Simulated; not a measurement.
# Hf2AlN3: a trial structure relaxed, part 3 of 4

Aim: relax a trial structure of Hf2AlN3 and see where it ends.

DFT PBE, scalar-relativistic, plane waves, PAW.

## 4. Final relaxation

The end of the coarse run is made exact in the group found at a tolerance of 0.06 Å and reduced to its primitive cell.

Input file input.yaml:

```yaml
crystal:
  lattice:
    - [3.0692337537, 0.0, 0.0]
    - [-1.5346168769, 2.6580344009, 0.0]
    - [0.0, 0.0, 16.1840206744]
  atoms:
    - { symbol: Hf, position: [0.6666666667, 0.3333333333, 0.5835676518] }
    - { symbol: Hf, position: [0.6666666667, 0.3333333333, 0.9164323482] }
    - { symbol: Hf, position: [0.3333333333, 0.6666666667, 0.0835676518] }
    - { symbol: Hf, position: [0.3333333333, 0.6666666667, 0.4164323482] }
    - { symbol: Al, position: [0.6666666667, 0.3333333333, 0.25] }
    - { symbol: Al, position: [0.3333333333, 0.6666666667, 0.75] }
    - { symbol: "N", position: [0.0, 0.0, 0.0] }
    - { symbol: "N", position: [0.0, 0.0, 0.3271490594] }
    - { symbol: "N", position: [0.0, 0.0, 0.6728509406] }
    - { symbol: "N", position: [0.0, 0.0, 0.1728509406] }
    - { symbol: "N", position: [0.0, 0.0, 0.5] }
    - { symbol: "N", position: [0.0, 0.0, 0.8271490594] }
basis:
  ecutwfc: 420
kpoints:
  mp_grid: { grid: [12, 12, 4] }
hamiltonian:
  xc: pbe
scf:
  occupations: { method: gaussian, width: 0.1 }
output:
  forces: true
  stress: true
  eigenvalues: true
relax:
  adjacent_minimum: "off"
  f_tol: 0.01
  max_steps: 80
  cell: { stress_tol: 0.05 }
```

The run is started by

```sh
$ dft run input.yaml --threads 1 --pin off --max-ram 2560MiB --backend cpu --events-out ev --progress --plain --runs-dir out
```

Log:

```text
Warning: RAYON_NUM_THREADS=1 ignored (pool sized by the plan → 1); use --threads N
Engine: dft, x86_64-unknown-linux-gnu
Pseudopotentials: kind: paw
Pseudopotential: Hf, paw, valence charge 26, recommended cutoff 420 eV (normal), Hf.paw
Pseudopotential: Al, paw, valence charge 3, recommended cutoff 420 eV (normal), Al.paw
Pseudopotential: N, paw, valence charge 5, recommended cutoff 420 eV (normal), N.paw
Functional definition: PBE
  parameter kappa = 0.804
  parameter beta = 0.06672455060314922
  exchange = pbe_x(kappa = kappa, mu = beta*pi^2/3)
  correlation = pbe_c(beta = beta)
Crystal: 12 atoms, lattice volume = 132.031 Å³
Basis set: ecut = 420 eV, 2551 PW (Γ), exchange–correlation on 48×48×240 points (8 copies of the dense FFT grid, shifted against one another)
Bands: 84, of which v1, the nominal top of the filled ones, is band 70 counted from 1 (69 counted from 0)
Symmetry: 24 space group operations
Space group: P63/mmc (ITA 194), of the structure as read, at distance tolerance 5.1e-5 Å
k-points: 57 of 576
Non-local potential: Hf, projectors of the file, l = 0: 3, l = 1: 2, l = 2: 2, l = 3: 3
Non-local potential: Al, projectors of the file, l = 0: 2, l = 1: 2, l = 2: 1
Non-local potential: N, projectors of the file, l = 0: 2, l = 1: 2, l = 2: 1
PAW form: soft (Blöchl's): semilocal exchange-correlation on the pseudo side does not see the compensation charge
PAW one-centre angular grid: Hf, 590 points (default); XC on 64 Gauss nodes
PAW one-centre angular grid: Al, 110 points (default); XC on 64 Gauss nodes
PAW one-centre angular grid: N, 110 points (default); XC on 64 Gauss nodes
Initial density: superposition of atomic densities (neutral atoms: chi_scale 0, normalization atom), corrected by the library's trained network
Initial wavefunctions: pseudopotential atomic-orbital guess
Functional: x = pbe(κ = 0.804, μ = 0.2195149727645171), c = pbe(β = 0.06672455060314922)
SCF iter   1: F=—  HF=-66279.112039 eV  |F-HF|=—  |Δ(HF+E_count)|=         —  Δρ=7.78e-3  dr2=1.17e-1  ethr=1.77e-3  ⟨swp⟩=5.2  Hψ=15697  notcnv=0  defer=53
preconditioner: auto → Kerker (q_TF=auto, 2.755 Å⁻¹)  [metal: Δε(μ)=0.013 eV  Ē_g=17.030 eV  σ=0.100 eV  W_gap=0.07  n_scr=56 (ndim 8)  ℏωp=37.1 eV  f_vac=0.001  D(μ)=2.65/eV (n_scr^D=8)]
SCF iter   2: F=—  HF=-66279.097337 eV  |F-HF|=—  |Δ(HF+E_count)|=   1.47e-2  Δρ=3.55e-3  dr2=2.75e-2  ethr=8.36e-5  ⟨swp⟩=2.0  Hψ=6716  notcnv=0  defer=102
SCF iter   3: F=—  HF=-66279.095270 eV  |F-HF|=—  |Δ(HF+E_count)|=   2.07e-3  Δρ=1.53e-3  dr2=8.15e-3  ethr=1.96e-5  ⟨swp⟩=1.5  Hψ=4456  notcnv=0  defer=102
SCF iter   4: F=—  HF=-66279.094603 eV  |F-HF|=—  |Δ(HF+E_count)|=   6.67e-4  Δρ=5.31e-4  dr2=8.96e-4  ethr=5.82e-6  ⟨swp⟩=2.0  Hψ=7136  notcnv=0  defer=102
SCF iter   5: F=—  HF=-66279.094061 eV  |F-HF|=—  |Δ(HF+E_count)|=   5.42e-4  Δρ=3.93e-4  dr2=3.88e-4  ethr=6.40e-7  ⟨swp⟩=2.0  Hψ=7967  notcnv=0  defer=102
SCF iter   6: F=—  HF=-66279.094017 eV  |F-HF|=—  |Δ(HF+E_count)|=   4.47e-5  Δρ=9.87e-5  dr2=4.06e-5  ethr=2.77e-7  ⟨swp⟩=2.0  Hψ=5134  notcnv=0  defer=102
SCF iter   7: F=—  HF=-66279.094036 eV  |F-HF|=—  |Δ(HF+E_count)|=   1.97e-5  Δρ=4.68e-5  dr2=4.30e-6  ethr=2.90e-8  ⟨swp⟩=2.0  Hψ=7190  notcnv=0  defer=111
SCF iter   8: F=—  HF=-66279.094035 eV  |F-HF|=—  |Δ(HF+E_count)|=   1.37e-6  Δρ=2.14e-5  dr2=1.09e-6  ethr=3.07e-9  ⟨swp⟩=2.0  Hψ=7456  notcnv=0  defer=116
SCF iter   9: F=-66279.094035 eV  HF=-66279.094035 eV  |F-HF|=2.95e-8  |Δ(HF+E_count)|=   1.26e-7  Δρ=6.34e-6  dr2=4.34e-8  ethr=7.14e-11  ⟨swp⟩=9.1  Hψ=22897  notcnv=0
SCF 1 converged in 9 iterations: F = -66279.094035 eV  dr2 = 4.34e-8
relax step   1: F+E_penalty+E_count = -66279.09403485 eV  Δ(F+E_penalty+E_count) = +0.000e0 eV  max|allowed force component| = 2.162e-2 eV/Å  Δτ_max = 0.0000 Å  P = -0.381 GPa  Ω = 132.031 Å³  (9 SCF iters, dr2 threshold 1.00e-7 eV, accepted)
Crystal: 12 atoms, lattice volume = 131.907 Å³
Basis set: ecut = 420 eV, 2537 PW (Γ), exchange–correlation on 48×48×240 points (8 copies of the dense FFT grid, shifted against one another)
Initial density: handed on by an earlier stage of this run
Initial wavefunctions: those handed on with the density
iter 1 solved again at ethr=2.28e-6 eV; its pass at ethr=3.10e-3 eV (dr2=3.19e-3 eV) is discarded
SCF iter   1: F=—  HF=-66279.086974 eV  |F-HF|=—  |Δ(HF+E_count)|=         —  Δρ=1.28e-3  dr2=3.27e-3  ethr=2.28e-6  ⟨swp⟩=2.3  Hψ=20078  notcnv=0
preconditioner: auto → Kerker (q_TF=auto, 2.756 Å⁻¹)  [metal: Δε(μ)=0.030 eV  Ē_g=17.048 eV  σ=0.100 eV  W_gap=0.16  n_scr=56 (ndim 8)  ℏωp=37.1 eV  f_vac=0.001  D(μ)=2.76/eV (n_scr^D=8)]
SCF iter   2: F=—  HF=-66279.086639 eV  |F-HF|=—  |Δ(HF+E_count)|=   3.35e-4  Δρ=6.77e-4  dr2=1.27e-3  ethr=2.28e-6  ⟨swp⟩=1.9  Hψ=4995  notcnv=0
SCF iter   3: F=—  HF=-66279.086451 eV  |F-HF|=—  |Δ(HF+E_count)|=   1.88e-4  Δρ=2.10e-4  dr2=3.85e-4  ethr=9.07e-7  ⟨swp⟩=1.7  Hψ=4857  notcnv=0
SCF iter   4: F=—  HF=-66279.086399 eV  |F-HF|=—  |Δ(HF+E_count)|=   5.16e-5  Δρ=1.20e-4  dr2=5.29e-5  ethr=2.75e-7  ⟨swp⟩=2.0  Hψ=5454  notcnv=0
SCF iter   5: F=—  HF=-66279.086390 eV  |F-HF|=—  |Δ(HF+E_count)|=   9.02e-6  Δρ=2.61e-5  dr2=1.99e-6  ethr=3.78e-8  ⟨swp⟩=2.6  Hψ=7454  notcnv=0
SCF iter   6: F=—  HF=-66279.086390 eV  |F-HF|=—  |Δ(HF+E_count)|=   9.12e-9  Δρ=2.18e-5  dr2=6.53e-7  ethr=8.57e-10  ⟨swp⟩=9.6  Hψ=24333  notcnv=0
SCF iter   7: F=-66279.086390 eV  HF=-66279.086390 eV  |F-HF|=7.52e-8  |Δ(HF+E_count)|=   8.40e-7  Δρ=6.26e-6  dr2=8.98e-8  ethr=4.66e-10  ⟨swp⟩=4.4  Hψ=17118  notcnv=0
SCF 2 converged in 7 iterations: F = -66279.086390 eV  dr2 = 8.98e-8
relax step   2: F+E_penalty+E_count = -66279.08638953 eV  Δ(F+E_penalty+E_count) = +7.645e-3 eV  max|allowed force component| = 6.286e-2 eV/Å  Δτ_max = 0.0009 Å  P = -0.099 GPa  Ω = 131.907 Å³  energy of the carried Pulay correction = +3.726e-4 eV  (7 SCF iters, dr2 threshold 1.20e-6 eV, rejected (line search))
Crystal: 12 atoms, lattice volume = 131.838 Å³
Basis set: ecut = 420 eV, 2549 PW (Γ), exchange–correlation on 48×48×240 points (8 copies of the dense FFT grid, shifted against one another)
iter 1 solved again at ethr=6.50e-7 eV; its pass at ethr=3.10e-3 eV (dr2=9.09e-4 eV) is discarded
SCF iter   1: F=—  HF=-66279.096141 eV  |F-HF|=—  |Δ(HF+E_count)|=         —  Δρ=8.62e-4  dr2=9.33e-4  ethr=6.50e-7  ⟨swp⟩=3.0  Hψ=20397  notcnv=0
preconditioner: auto → Kerker (q_TF=auto, 2.756 Å⁻¹)  [metal: Δε(μ)=0.027 eV  Ē_g=17.046 eV  σ=0.100 eV  W_gap=0.15  n_scr=56 (ndim 8)  ℏωp=37.2 eV  f_vac=0.001  D(μ)=2.68/eV (n_scr^D=8)]
SCF iter   2: F=—  HF=-66279.096033 eV  |F-HF|=—  |Δ(HF+E_count)|=   1.08e-4  Δρ=4.74e-4  dr2=3.29e-4  ethr=6.50e-7  ⟨swp⟩=1.8  Hψ=4905  notcnv=0
SCF iter   3: F=—  HF=-66279.095969 eV  |F-HF|=—  |Δ(HF+E_count)|=   6.38e-5  Δρ=1.26e-4  dr2=8.59e-5  ethr=2.35e-7  ⟨swp⟩=2.0  Hψ=5242  notcnv=0
SCF iter   4: F=—  HF=-66279.095910 eV  |F-HF|=—  |Δ(HF+E_count)|=   5.88e-5  Δρ=6.36e-5  dr2=1.46e-5  ethr=6.13e-8  ⟨swp⟩=2.0  Hψ=5586  notcnv=0
SCF iter   5: F=—  HF=-66279.095909 eV  |F-HF|=—  |Δ(HF+E_count)|=   1.20e-6  Δρ=3.92e-5  dr2=4.56e-6  ethr=1.05e-8  ⟨swp⟩=2.0  Hψ=8377  notcnv=0
SCF iter   6: F=—  HF=-66279.095973 eV  |F-HF|=—  |Δ(HF+E_count)|=   6.36e-5  Δρ=1.57e-5  dr2=7.20e-7  ethr=3.26e-9  ⟨swp⟩=2.0  Hψ=8403  notcnv=0
SCF iter   7: F=—  HF=-66279.095973 eV  |F-HF|=—  |Δ(HF+E_count)|=   4.23e-8  Δρ=6.05e-6  dr2=9.65e-8  ethr=5.14e-10  ⟨swp⟩=2.0  Hψ=8774  notcnv=0
SCF iter   8: F=—  HF=-66279.095972 eV  |F-HF|=—  |Δ(HF+E_count)|=   3.82e-8  Δρ=2.34e-6  dr2=1.02e-8  ethr=6.89e-11  ⟨swp⟩=2.0  Hψ=7518  notcnv=0
SCF iter   9: F=—  HF=-66279.095972 eV  |F-HF|=—  |Δ(HF+E_count)|=  9.46e-10  Δρ=9.73e-7  dr2=1.44e-9  ethr=7.32e-12  ⟨swp⟩=2.0  Hψ=8773  notcnv=0
SCF iter  10: F=—  HF=-66279.095972 eV  |F-HF|=—  |Δ(HF+E_count)|=  6.55e-10  Δρ=2.41e-7  dr2=1.44e-10  ethr=1.03e-12  ⟨swp⟩=2.0  Hψ=7752  notcnv=0
SCF iter  11: F=-66279.095972 eV  HF=-66279.095972 eV  |F-HF|=1.46e-11  |Δ(HF+E_count)|=  1.46e-11  Δρ=8.21e-8  dr2=1.47e-11  ethr=1.00e-12  ⟨swp⟩=6.5  Hψ=18844  notcnv=0
SCF 3 converged in 11 iterations: F = -66279.095972 eV  dr2 = 1.47e-11
relax step   3: F+E_penalty+E_count = -66279.09597248 eV  Δ(F+E_penalty+E_count) = -1.938e-3 eV  max|allowed force component| = 9.871e-3 eV/Å  Δτ_max = 0.0007 Å  P = +0.002 GPa  Ω = 131.838 Å³  energy of the carried Pulay correction = +5.829e-4 eV  (11 SCF iters, accepted)
Basis set: ecut = 420 eV, 2549 PW (Γ), exchange–correlation on 48×48×216 points (8 copies of the dense FFT grid, shifted against one another)
Initial wavefunctions: pseudopotential atomic-orbital guess (no wavefunctions were taken with the density)
iter 1 solved again at ethr=3.87e-8 eV; its pass at ethr=3.10e-3 eV (dr2=5.42e-5 eV) is discarded
SCF iter   1: F=—  HF=-66279.095434 eV  |F-HF|=—  |Δ(HF+E_count)|=         —  Δρ=1.31e-5  dr2=2.58e-8  ethr=3.87e-8  ⟨swp⟩=3.2  Hψ=29139  notcnv=0
preconditioner: auto → Kerker (q_TF=auto, 2.756 Å⁻¹)  [metal: Δε(μ)=0.026 eV  Ē_g=17.047 eV  σ=0.100 eV  W_gap=0.14  n_scr=56 (ndim 8)  ℏωp=37.2 eV  f_vac=0.001  D(μ)=2.67/eV (n_scr^D=8)]
SCF iter   2: F=—  HF=-66279.095465 eV  |F-HF|=—  |Δ(HF+E_count)|=   3.09e-5  Δρ=7.22e-6  dr2=8.26e-9  ethr=1.84e-11  ⟨swp⟩=3.2  Hψ=11632  notcnv=0
SCF iter   3: F=—  HF=-66279.095465 eV  |F-HF|=—  |Δ(HF+E_count)|=   2.59e-8  Δρ=3.41e-6  dr2=1.74e-9  ethr=5.90e-12  ⟨swp⟩=2.0  Hψ=7845  notcnv=0
SCF iter   4: F=-66279.095465 eV  HF=-66279.095465 eV  |F-HF|=4.37e-11  |Δ(HF+E_count)|=   7.80e-9  Δρ=2.47e-7  dr2=4.59e-11  ethr=1.00e-12  ⟨swp⟩=5.3  Hψ=22208  notcnv=0
SCF 4 converged in 4 iterations: F = -66279.095465 eV  dr2 = 4.59e-11
relax step   4: F+E_penalty+E_count = -66279.09546537 eV  Δ(F+E_penalty+E_count) = +5.071e-4 eV  max|allowed force component| = 9.953e-3 eV/Å  Δτ_max = 0.0000 Å  P = -0.004 GPa  Ω = 131.838 Å³  stress off target by 1.01e-2 GPa  SCF on the basis re-selected at this cell (its energy is not comparable with the rows above)  (4 SCF iters)
basis re-selected at this cell: Δ(F+E_penalty+E_count) = +5.071e-4 eV, ΔP = -0.005 GPa vs the last step (what re-selecting the basis moved, of the pressure what is left beyond the Pulay correction that the steps carried, after the strain that the cell walked since its last selection, with what the two solves' SCF thresholds leave and, on support functions, any second-order correction that the steps lacked; it is no measure of the basis error at this ecutwfc). The dense FFT grid was sized anew with the basis: this SCF ran on 24×24×108 points, the steps before it on 24×24×120, so part of this shift can come from that change (see relax.cell in the input reference). This SCF's stress stands 1.01e-2 GPa from its target on what of the cell is left free (relax.cell.stress_tol is 5.00e-2 GPa) and its largest allowed force component is 9.95e-3 eV/Å (relax.f_tol is 1.00e-2 eV/Å): within both
SCF converged after 4 iterations
Free energy (F): -66279.095465 eV
Harris-Foulkes:  -66279.095465 eV  (|F-HF|=4.37e-11)
Internal energy: -66279.082103 eV  (E = F + TS)
E sigma→0 (E₀):  -66279.088784 eV
Entropy (-TS):   -0.013363 eV (-1.114 meV/atom)
Fermi energy:    19.803893 eV
--- Per-component energies (eV) ---
  E_band       = 457.865194
  E_kinetic    = 2542.809490
  E_local      = -28251.203478  (includes V_loc(G=0)·N_el)
  E_nonlocal   = -4685.542174
  E_hartree    = 13438.497028
  E_xc         = -1649.971648
  E_vxc        = -1595.229608  (∫ρ·V_xc dr)
  E_paw        = -29408.134462  (= ΣΔE_a)
  E_vpaw       = 5570.036164  (= ΣTr[D̂ρ^β])
  E_aug_tail   = 0.000560  (compensation charges beyond the density's cutoff)
  E_ewald      = -18265.537418
  E_smearing   = -0.013363  (= −TS)
  E_closure    = -0.000000  (closes the sum)
  Σ components = -66279.095465   (vs F -66279.095465, Δ=0.00e0)
--- Forces (eV/Å), atoms counted from 1 ---
  atom   1  Hf    -0.00000000     0.00000000     0.00124741
  atom   2  Hf     0.00000000     0.00000000    -0.00124741
  atom   3  Hf    -0.00000000    -0.00000000     0.00124741
  atom   4  Hf     0.00000000    -0.00000000    -0.00124741
  atom   5  Al     0.00000000     0.00000000     0.00000000
  atom   6  Al    -0.00000000     0.00000000    -0.00000000
  atom   7  N     -0.00000000    -0.00000000     0.00000000
  atom   8  N     -0.00000000     0.00000000    -0.00995279
  atom   9  N      0.00000000     0.00000000     0.00995279
  atom  10  N      0.00000000     0.00000000     0.00995279
  atom  11  N      0.00000000     0.00000000     0.00000000
  atom  12  N     -0.00000000     0.00000000    -0.00995279
  max |Σ_I F_I| component: 1.76e-16 eV/Å
--- Stress (GPa, compression-positive) ---
       -0.000339       0.000000       0.000000
        0.000000      -0.000339      -0.000000
        0.000000      -0.000000      -0.010149
  P = ⅓ Tr σ = -0.0036 GPa (-0.036 kbar)
--- Band table (eV; the first three rows and the last of 57) ---
  k-point 0: bands = ["-42.5966", "-42.5966", "-42.5688", "-42.5688", "-11.8208", "-11.8184", "-11.3262", "-11.3234", "-10.9323", "-10.9323", "-10.9323", "-10.9323", "-10.9017", "-10.9017", "-10.9016", "-10.9016", "2.1782", "2.6304", "2.8673", "4.0676", "4.1491", "5.0214", "7.4670", "7.4707", "7.4848", "7.4939", "7.4939", "7.4941", "7.4941", "7.5031", "7.5113", "7.5172", "7.5274", "7.5274", "7.5278", "7.5278", "7.5572", "7.5667", "7.5667", "7.5667", "7.5667", "7.5747", "7.5747", "7.5751", "7.5751", "7.5864", "7.6243", "7.6243", "7.6252", "7.6252", "10.8446", "12.2024", "12.3497", "15.0541", "15.1655", "15.1655", "15.1930", "15.1930", "15.4065", "16.1717", "16.1717", "16.4645", "16.4645", "16.6986", "16.6986", "17.0350", "17.0350", "17.9984", "19.2129", "20.7421", "20.7492", "21.2734", "21.3685", "21.3685", "21.5094", "21.6297", "21.6297", "21.7604", "21.8017", "22.6539", "22.6539", "22.8711", "22.8711", "23.3982"]
  k-point 1: bands = ["-42.5966", "-42.5966", "-42.5688", "-42.5688", "-11.8205", "-11.8188", "-11.3258", "-11.3238", "-10.9323", "-10.9323", "-10.9323", "-10.9323", "-10.9017", "-10.9017", "-10.9016", "-10.9016", "2.2140", "2.4847", "3.0659", "3.7415", "4.4567", "4.9495", "7.4678", "7.4703", "7.4864", "7.4939", "7.4939", "7.4940", "7.4940", "7.4983", "7.5137", "7.5169", "7.5275", "7.5275", "7.5278", "7.5278", "7.5616", "7.5667", "7.5667", "7.5667", "7.5667", "7.5748", "7.5748", "7.5750", "7.5750", "7.5821", "7.6243", "7.6243", "7.6252", "7.6252", "10.9494", "11.6999", "12.9375", "14.4123", "15.1692", "15.1692", "15.1888", "15.1888", "16.0629", "16.2002", "16.2002", "16.3898", "16.3898", "16.7795", "16.7795", "17.0001", "17.0001", "17.5946", "19.5590", "20.5572", "20.7908", "21.1166", "21.4051", "21.4051", "21.5710", "21.5896", "21.5896", "21.7736", "21.9983", "22.6768", "22.6768", "22.8252", "22.8252", "22.9226"]
  k-point 2: bands = ["-42.5966", "-42.5966", "-42.5688", "-42.5688", "-11.8196", "-11.8196", "-11.3248", "-11.3248", "-10.9323", "-10.9323", "-10.9323", "-10.9323", "-10.9017", "-10.9017", "-10.9017", "-10.9017", "2.3193", "2.3193", "3.3870", "3.3870", "4.7490", "4.7490", "7.4693", "7.4693", "7.4913", "7.4913", "7.4940", "7.4940", "7.4940", "7.4940", "7.5159", "7.5159", "7.5276", "7.5276", "7.5276", "7.5276", "7.5667", "7.5667", "7.5667", "7.5667", "7.5718", "7.5718", "7.5749", "7.5749", "7.5749", "7.5749", "7.6243", "7.6243", "7.6252", "7.6252", "11.2473", "11.2473", "13.6543", "13.6543", "15.1787", "15.1787", "15.1787", "15.1787", "16.2794", "16.2794", "16.2794", "16.2794", "16.8586", "16.8586", "16.9052", "16.9052", "16.9052", "16.9052", "20.1107", "20.1107", "20.9154", "20.9154", "21.4956", "21.4956", "21.4956", "21.4956", "21.6909", "21.6909", "22.4225", "22.4225", "22.7409", "22.7409", "22.7409", "22.7409"]
  k-point 56: bands = ["-42.5079", "-42.5079", "-42.5079", "-42.5079", "-11.7327", "-11.7327", "-11.5877", "-11.5877", "-11.5877", "-11.5877", "-11.5580", "-11.5580", "-11.2668", "-11.2668", "-11.2663", "-11.2663", "4.1704", "4.1704", "4.4680", "4.4680", "5.3890", "5.3890", "7.5090", "7.5090", "7.5095", "7.5095", "7.5325", "7.5325", "7.5336", "7.5336", "7.5488", "7.5488", "7.5488", "7.5488", "7.5511", "7.5511", "7.5555", "7.5555", "7.5684", "7.5684", "7.5686", "7.5686", "7.5912", "7.5912", "7.5912", "7.5912", "7.5982", "7.5982", "7.6702", "7.6702", "11.9609", "11.9609", "12.4667", "12.4667", "13.2743", "13.2743", "13.4298", "13.4298", "13.5902", "13.5902", "14.4381", "14.4381", "14.6839", "14.6839", "15.2353", "15.2353", "17.0428", "17.0428", "19.9125", "19.9125", "20.1825", "20.1825", "22.8225", "22.8225", "22.8293", "22.8293", "23.6972", "23.6972", "24.0618", "24.0618", "24.7798", "24.7798", "25.4771", "25.4771"]
--- Relaxed structure (3 steps of the walk, 2 accepted, 1 SCFs on fresh bases) ---
  F+E_penalty+E_count = -66279.09546537 eV   max|allowed force component| = 9.953e-3 eV/Å   (the final SCF, on the basis selected at the relaxed cell)
  cell:  # Å, volume = 131.8376 Å³
    - [3.0706636256542486, 2.888104558368543e-11, -1.0967072035348047e-19]
    - [-1.5353318128521356, 2.6592727062789683, 5.483536017763324e-20]
    - [-5.782919607941196e-19, -1.8363515914918557e-33, 16.145228236992182]
  atoms:
    - { symbol: Hf, position: [0.6666666666666666, 0.3333333333333333, 0.5835262757535735] }
    - { symbol: Hf, position: [0.6666666666666666, 0.3333333333333333, 0.9164737242464265] }
    - { symbol: Hf, position: [0.33333333333333337, 0.6666666666666666, 0.08352627575357353] }
    - { symbol: Hf, position: [0.33333333333333337, 0.6666666666666666, 0.41647372424642654] }
    - { symbol: Al, position: [0.6666666666666666, 0.3333333333333333, 0.24999999999999997] }
    - { symbol: Al, position: [0.33333333333333337, 0.6666666666666666, 0.7499999999999999] }
    - { symbol: N, position: [1.3766300807749157e-35, 1.5095192331239642e-36, -8.374017451365648e-22] }
    - { symbol: N, position: [1.9676510017472206e-21, -2.1274584658539158e-32, 0.32716922599760656] }
    - { symbol: N, position: [-1.9676510017471724e-21, 2.1280622735472242e-32, 0.6728307740023933] }
    - { symbol: N, position: [-1.9676510017468835e-21, 2.146478408192806e-32, 0.17283077400239344] }
    - { symbol: N, position: [2.407412430484045e-35, -1.509519233424229e-36, 0.49999999999999994] }
    - { symbol: N, position: [1.9676510017468835e-21, -2.1461765043461605e-32, 0.8271692259976066] }
```

Wall time 3.1 min (1 thread of Intel Xeon Platinum 8259CL at 2.50GHz (Skylake/Cascade Lake), shared host); peak memory 0.81 GiB.

The steps of the relaxation:

```
step  E - E(step 1) (eV/cell)  largest force component (eV/Å)  pressure (GPa)  volume (Å³)
   1                   0.0000                          0.0216           -0.38       132.03
   2                   0.0076                          0.0629           -0.10       131.91
   3                  -0.0019                          0.0099            0.00       131.84
   4                  -0.0014                          0.0100            0.00       131.84
```

Step 1 is the start. Step 4 repeats the geometry before it on a plane-wave basis chosen anew for that cell, so its energy need not be comparable with the rows above. Step 2 was tried and not accepted.

|  | before | after | change |
| --- | --- | --- | --- |
| a (Å) | 3.069 | 3.071 | 0.0 % |
| b (Å) | 3.069 | 3.071 | 0.0 % |
| c (Å) | 16.184 | 16.145 | -0.2 % |
| volume (Å³/atom) | 11.00 | 10.99 | -0.1 % |
| shortest distance (Å) | 2.168 | 2.167 | 0.0 % |
| space group (0.01 Å) | P6_3/mmc | P6_3/mmc | same |

Forces and stress were held to the start's 24 operations: a distortion of lower symmetry was not tested.

(Continued in part 4 of 4.)
